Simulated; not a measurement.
# C₂H₈NO₂Sc: one molecule under many settings, part 2 of 2

Gaussian basis; the settings change from run to run.

**5. r2SCANh/def2-TZVPP**

This run has a point charge of 0.50 e beside it, D3(BJ) dispersion.

File in.yaml:

```yaml
crystal:
  periodic: [false, false, false]
  atoms:
    - {symbol: C, position_ang: [-2.549686, 1.528168, -0.272444]}
    - {symbol: O, position_ang: [-1.580479, 0.548570, -0.146318]}
    - {symbol: Sc, position_ang: [-0.125831, -0.618875, 0.020050]}
    - {symbol: N, position_ang: [-0.528521, -2.569857, 0.073674]}
    - {symbol: O, position_ang: [1.674073, -0.115180, 0.137768]}
    - {symbol: C, position_ang: [2.949142, 0.416716, 0.215429]}
    - {symbol: H, position_ang: [-2.991832, 1.774493, 0.701500]}
    - {symbol: H, position_ang: [-3.362778, 1.196670, -0.930971]}
    - {symbol: H, position_ang: [-2.134200, 2.453414, -0.692687]}
    - {symbol: H, position_ang: [-1.445537, -2.994754, 0.021987]}
    - {symbol: H, position_ang: [0.145962, -3.319579, 0.158064]}
    - {symbol: H, position_ang: [3.579527, 0.051917, -0.605540]}
    - {symbol: H, position_ang: [3.437445, 0.135180, 1.157114]}
    - {symbol: H, position_ang: [2.932715, 1.513126, 0.162374]}
basis:
  gaussian: {orbitals: def2-TZVPP, point_charges: [{charge: 0.50, position_ang: [8.486, 0.302, 0.886]}]}
hamiltonian: {xc: {name: r2SCANh}, dispersion: d3bj}
```

The run is started by

```sh
> dft run in.yaml --threads 4 --pin off --events-out ev --progress --plain --max-ram 11315MiB
```

Log, shortened:

```text
Warning: the engine holds no damping parameters fitted to this dispersion correction and functional, so the run takes those fitted to r2scanh beside the three-body term, which d3bj leaves out (hamiltonian.dispersion, under Limitations)
Functional definition: r2SCANh
  name "r2SCANh"
  cite "Bursch, Neugebauer, Ehlert & Grimme, J. Chem. Phys. 156, 134105 (2022) doi:10.1063/5.0086040"
  cite "Furness, Kaplan, Ning, Perdew & Sun, J. Phys. Chem. Lett. 11, 8208 (2020) doi:10.1021/acs.jpclett.0c02405"
  cite "Furness, Kaplan, Ning, Perdew & Sun, J. Phys. Chem. Lett. 11, 9248 (2020) doi:10.1021/acs.jpclett.0c03077"
  parent r2scan
[...]
1759 factors; their error is unknown
[...]
mean field -28490.10211821 eV, -1046.9919415594 hartree, gradient 4.6e-5 eV, S^2 0.000000; 0 other end points of the search recorded, 0 dependent functions left out
reference -28490.10213750 eV, -1046.9919422682 hartree; 32, 32 occupied and 299, 299 virtual orbitals, 1759 factors
Total energy: -28490.17542688 eV, -1046.9946356033 hartree
```

It took 11 s on 4 threads of Arm Neoverse V1, shared host; peak memory 0.82 GiB.

**6. wPBEh/def2-SVPD**

Set apart from the defaults: charge -1, multiplicity 2, density fitting with def2-universal-jkfit, high accuracy.

Changes to in.yaml since step 5:

```diff
@@ -18,3 +18,6 @@
 basis:
-  gaussian: {orbitals: def2-TZVPP, point_charges: [{charge: 0.50, position_ang: [8.486, 0.302, 0.886]}]}
-hamiltonian: {xc: {name: r2SCANh}, dispersion: d3bj}
+  gaussian: {orbitals: def2-SVPD, fitting: {mean_field: def2-universal-jkfit}}
+total_charge: -1
+magnetization: {spin_polarized: true, initial_magnetization: 1}
+hamiltonian: {xc: {name: wPBEh}}
+accuracy: high
```

The command is unchanged.

Log, shortened:

```text
Functional definition: wPBEh
  name "wPBEh"
  cite "Heyd, Scuseria & Ernzerhof, J. Chem. Phys. 118, 8207 (2003) doi:10.1063/1.1564060"
  cite "Krukau, Vydrov, Izmaylov & Scuseria, J. Chem. Phys. 125, 224106 (2006) doi:10.1063/1.2404663"
  cite "Heyd & Scuseria, J. Chem. Phys. 120, 7274 (2004) doi:10.1063/1.1668634"
  cite "Ernzerhof & Perdew, J. Chem. Phys. 109, 3313 (1998) doi:10.1063/1.476928"
  cite "Perdew, Burke & Ernzerhof, Phys. Rev. Lett. 77, 3865 (1996) doi:10.1103/PhysRevLett.77.3865"
  parent pbe
[...]
789 factors; integrals over basis functions are off by at most 2.5e-1 eV
789 factors; integrals over basis functions are off by at most 9.7e-9 eV
[...]
mean field -28472.02799903 eV, -1046.3277299307 hartree, gradient 2.7e-8 eV, S^2 0.751686; 3 other end points of the search recorded, 0 dependent functions left out
reference -28472.02800585 eV, -1046.3277301814 hartree; 33, 32 occupied and 171, 172 virtual orbitals, 789 factors
Total energy: -28472.02800585 eV, -1046.3277301814 hartree
```

Run time: 26 s. Hardware: 4 threads of Arm Neoverse V1, shared host; peak memory 1.5 GiB.

⟨S²⟩ 0.752.

**7. PBE0-DH/def2-mTZVPP**

This run has atoms shaken by 0.15 Å, a grid of angular degree 23.

File in.yaml:

```yaml
crystal:
  periodic: [false, false, false]
  atoms:
    - {symbol: C, position_ang: [-2.605230, 1.533882, -0.255238]}
    - {symbol: O, position_ang: [-1.573822, 0.471579, -0.049267]}
    - {symbol: Sc, position_ang: [0.051585, -0.601277, -0.109625]}
    - {symbol: N, position_ang: [-0.681563, -2.584598, 0.038465]}
    - {symbol: O, position_ang: [1.785248, -0.404976, -0.022728]}
    - {symbol: C, position_ang: [3.121177, 0.492952, 0.047390]}
    - {symbol: H, position_ang: [-3.282397, 1.755195, 0.471389]}
    - {symbol: H, position_ang: [-3.414076, 1.223372, -1.175668]}
    - {symbol: H, position_ang: [-2.278823, 2.318750, -1.090872]}
    - {symbol: H, position_ang: [-1.365122, -2.853611, 0.198939]}
    - {symbol: H, position_ang: [0.324696, -3.186921, 0.243526]}
    - {symbol: H, position_ang: [3.582610, 0.339661, -0.559902]}
    - {symbol: H, position_ang: [3.579701, -0.022070, 1.138665]}
    - {symbol: H, position_ang: [2.830861, 1.486095, 0.129426]}
basis:
  gaussian: {orbitals: def2-mTZVPP, final_grid: {core_spheres: 8, valence_spheres: 7, degree: 23}}
hamiltonian: {xc: {name: PBE0-DH}}
output: {forces: true}
```

Same command.

Log, shortened:

```text
Functional definition: PBE0-DH
  name "PBE0-DH"
  cite "Brémond & Adamo, J. Chem. Phys. 135, 024106 (2011) doi:10.1063/1.3604569"
  cite "Perdew, Burke & Ernzerhof, Phys. Rev. Lett. 77, 3865 (1996) doi:10.1103/PhysRevLett.77.3865"
[...]
1822 factors; integrals over basis functions are off by at most 1.4e-3 eV
[...]
mean field -28464.64222339 eV, -1046.0563076820 hartree, gradient 5.1e-6 eV, S^2 0.000000; 0 other end points of the search recorded, 0 dependent functions left out
10 core orbitals not correlated: weight in the atoms' cores, before any rotation towards them, 1.000 or more for the frozen orbitals, at most 0.000 for the correlated occupied ones
reference -28464.64224494 eV, -1046.0563084742 hartree; 22, 22 occupied and 151, 151 virtual orbitals, 1822 factors
second order -40.95965938 eV of doubles, -0.00000000 eV of singles
[...]
Atom 4 at     1.785248    -0.404976    -0.022728 Å, force     6.906868     3.111171    -0.264643 eV/Å
Atom 5 at     3.121177     0.492952     0.047390 Å, force   -18.281796    -0.191567    25.960991 eV/Å
Atom 6 at    -3.282397     1.755195     0.471389 Å, force    -0.886862     1.008167     2.704286 eV/Å
Atom 7 at    -3.414076     1.223372    -1.175668 Å, force     1.650063    -0.572972     2.569479 eV/Å
Atom 8 at    -2.278823     2.318750    -1.090872 Å, force     0.227254    -0.617485     3.162942 eV/Å
Atom 9 at    -1.365122    -2.853611     0.198939 Å, force   -25.718661   -11.385223     6.476255 eV/Å
Atom 10 at     0.324696    -3.186921     0.243526 Å, force    -4.925933     1.662857    -0.632421 eV/Å
Atom 11 at     3.582610     0.339661    -0.559902 Å, force    16.773720    -6.067430   -22.451851 eV/Å
Atom 12 at     3.579701    -0.022070     1.138665 Å, force    -1.022731     2.227306    -3.538562 eV/Å
Atom 13 at     2.830861     1.486095     0.129426 Å, force    -0.501701     1.608996     0.454138 eV/Å
Dipole moment:     0.662642     0.552496    -0.086880 e Å
```

It took 11 s on 4 threads of Arm Neoverse V1, shared host; peak memory 0.68 GiB.

Largest force 34.152 eV/Å, dipole 4.16 D.

**8. revPBE/ANO-RCC-VTZP**

Set apart from the defaults: relativity set to none.

File in.yaml:

```yaml
crystal:
  periodic: [false, false, false]
  atoms:
    - {symbol: C, position_ang: [-2.549686, 1.528168, -0.272444]}
    - {symbol: O, position_ang: [-1.580479, 0.548570, -0.146318]}
    - {symbol: Sc, position_ang: [-0.125831, -0.618875, 0.020050]}
    - {symbol: N, position_ang: [-0.528521, -2.569857, 0.073674]}
    - {symbol: O, position_ang: [1.674073, -0.115180, 0.137768]}
    - {symbol: C, position_ang: [2.949142, 0.416716, 0.215429]}
    - {symbol: H, position_ang: [-2.991832, 1.774493, 0.701500]}
    - {symbol: H, position_ang: [-3.362778, 1.196670, -0.930971]}
    - {symbol: H, position_ang: [-2.134200, 2.453414, -0.692687]}
    - {symbol: H, position_ang: [-1.445537, -2.994754, 0.021987]}
    - {symbol: H, position_ang: [0.145962, -3.319579, 0.158064]}
    - {symbol: H, position_ang: [3.579527, 0.051917, -0.605540]}
    - {symbol: H, position_ang: [3.437445, 0.135180, 1.157114]}
    - {symbol: H, position_ang: [2.932715, 1.513126, 0.162374]}
basis:
  gaussian: {orbitals: ANO-RCC-VTZP}
hamiltonian: {xc: {name: revPBE}, pseudopotentials: {relativity: none}}
output: {forces: true}
```

Same command.

Log, shortened:

```text
Functional definition: revPBE
  name "revPBE"
  cite "Zhang & Yang, Phys. Rev. Lett. 80, 890 (1998) doi:10.1103/PhysRevLett.80.890"
  cite "Perdew, Burke & Ernzerhof, Phys. Rev. Lett. 77, 3865 (1996) doi:10.1103/PhysRevLett.77.3865"
[...]
2079 factors; their error is unknown
[...]
mean field -28456.13074570 eV, -1045.7435166463 hartree, gradient 1.7e-5 eV, S^2 0.000000; 0 other end points of the search recorded, 0 dependent functions left out
[...]
reference -28456.13089912 eV, -1045.7435222843 hartree; 32, 32 occupied and 289, 289 virtual orbitals, 2079 factors
WARN: the results are in doubt because the basis set is contracted for relativity, which is off
Total energy: -28456.13089912 eV, -1045.7435222843 hartree
Atom 0 at    -2.549686     1.528168    -0.272444 Å, force    -0.274804     0.296701    -0.042096 eV/Å
Atom 1 at    -1.580479     0.548570    -0.146318 Å, force     0.130446    -0.239063     0.027369 eV/Å
[...]
Atom 4 at     1.674073    -0.115180     0.137768 Å, force    -0.213092    -0.178995    -0.010048 eV/Å
Atom 5 at     2.949142     0.416716     0.215429 Å, force     0.367691     0.172187     0.021694 eV/Å
Atom 6 at    -2.991832     1.774493     0.701500 Å, force    -0.125407     0.076832     0.231926 eV/Å
Atom 7 at    -3.362778     1.196670    -0.930971 Å, force    -0.218041    -0.060149    -0.161489 eV/Å
Atom 8 at    -2.134200     2.453414    -0.692687 Å, force     0.076101     0.248987    -0.103283 eV/Å
Atom 9 at    -1.445537    -2.994754     0.021987 Å, force    -0.350843    -0.202008    -0.017757 eV/Å
Atom 10 at     0.145962    -3.319579     0.158064 Å, force     0.242088    -0.322906     0.032827 eV/Å
Atom 11 at     3.579527     0.051917    -0.605540 Å, force     0.178609    -0.080465    -0.198833 eV/Å
Atom 12 at     3.437445     0.135180     1.157114 Å, force     0.144065    -0.060137     0.231213 eV/Å
Atom 13 at     2.932715     1.513126     0.162374 Å, force     0.028895     0.282699    -0.011053 eV/Å
Dipole moment:     0.013769     0.071296     0.000107 e Å
In doubt: the basis set is contracted for relativity, which is off
```

It took 12 s on 4 threads of Arm Neoverse V1, shared host; peak memory 0.77 GiB.

Largest force 0.407 eV/Å, dipole 0.35 D. The log holds a warning on this run.

**9. The runs in one table**

| level | charge | multiplicity | geometry | functions | energy (eV) | time |
| --- | --- | --- | --- | --- | --- | --- |
| CAM-B3LYP/def2-SVP | 0 | 1 | scaled, point charge | 141 | -28480.964 | 8.5 s |
| r2SCANh/STO-3G | -1 | 2 | relaxed, point charge | 51 | -28172.590 | 13 s |
| revPBE0/6-31G | 0 | 1 | shaken | 90 | -28480.571 | 3.9 s |
| r2SCANh/def2-TZVPP | 0 | 1 | relaxed, point charge | 331 | -28490.175 | 11 s |
| wPBEh/def2-SVPD | -1 | 2 | relaxed | 204 | -28472.028 | 26 s |
| PBE0-DH/def2-mTZVPP | 0 | 1 | shaken | 183 | -28469.762 | 11 s |
| revPBE/ANO-RCC-VTZP | 0 | 1 | relaxed | 321 | -28456.131 | 12 s |

**10. Summary of results**

This closing draws on all 2 parts.

| quantity | value |
| --- | --- |
| runs | 7 |
| quickest | revPBE0/6-31G, 3.9 s |
| slowest | wPBEh/def2-SVPD, 26 s |

The runs differ in state or geometry as well as level, so their energies can't be set against each other. wPBEh/def2-SVPD took 7 times as long as revPBE0/6-31G. The jobs differ in tasks and options as well as level.
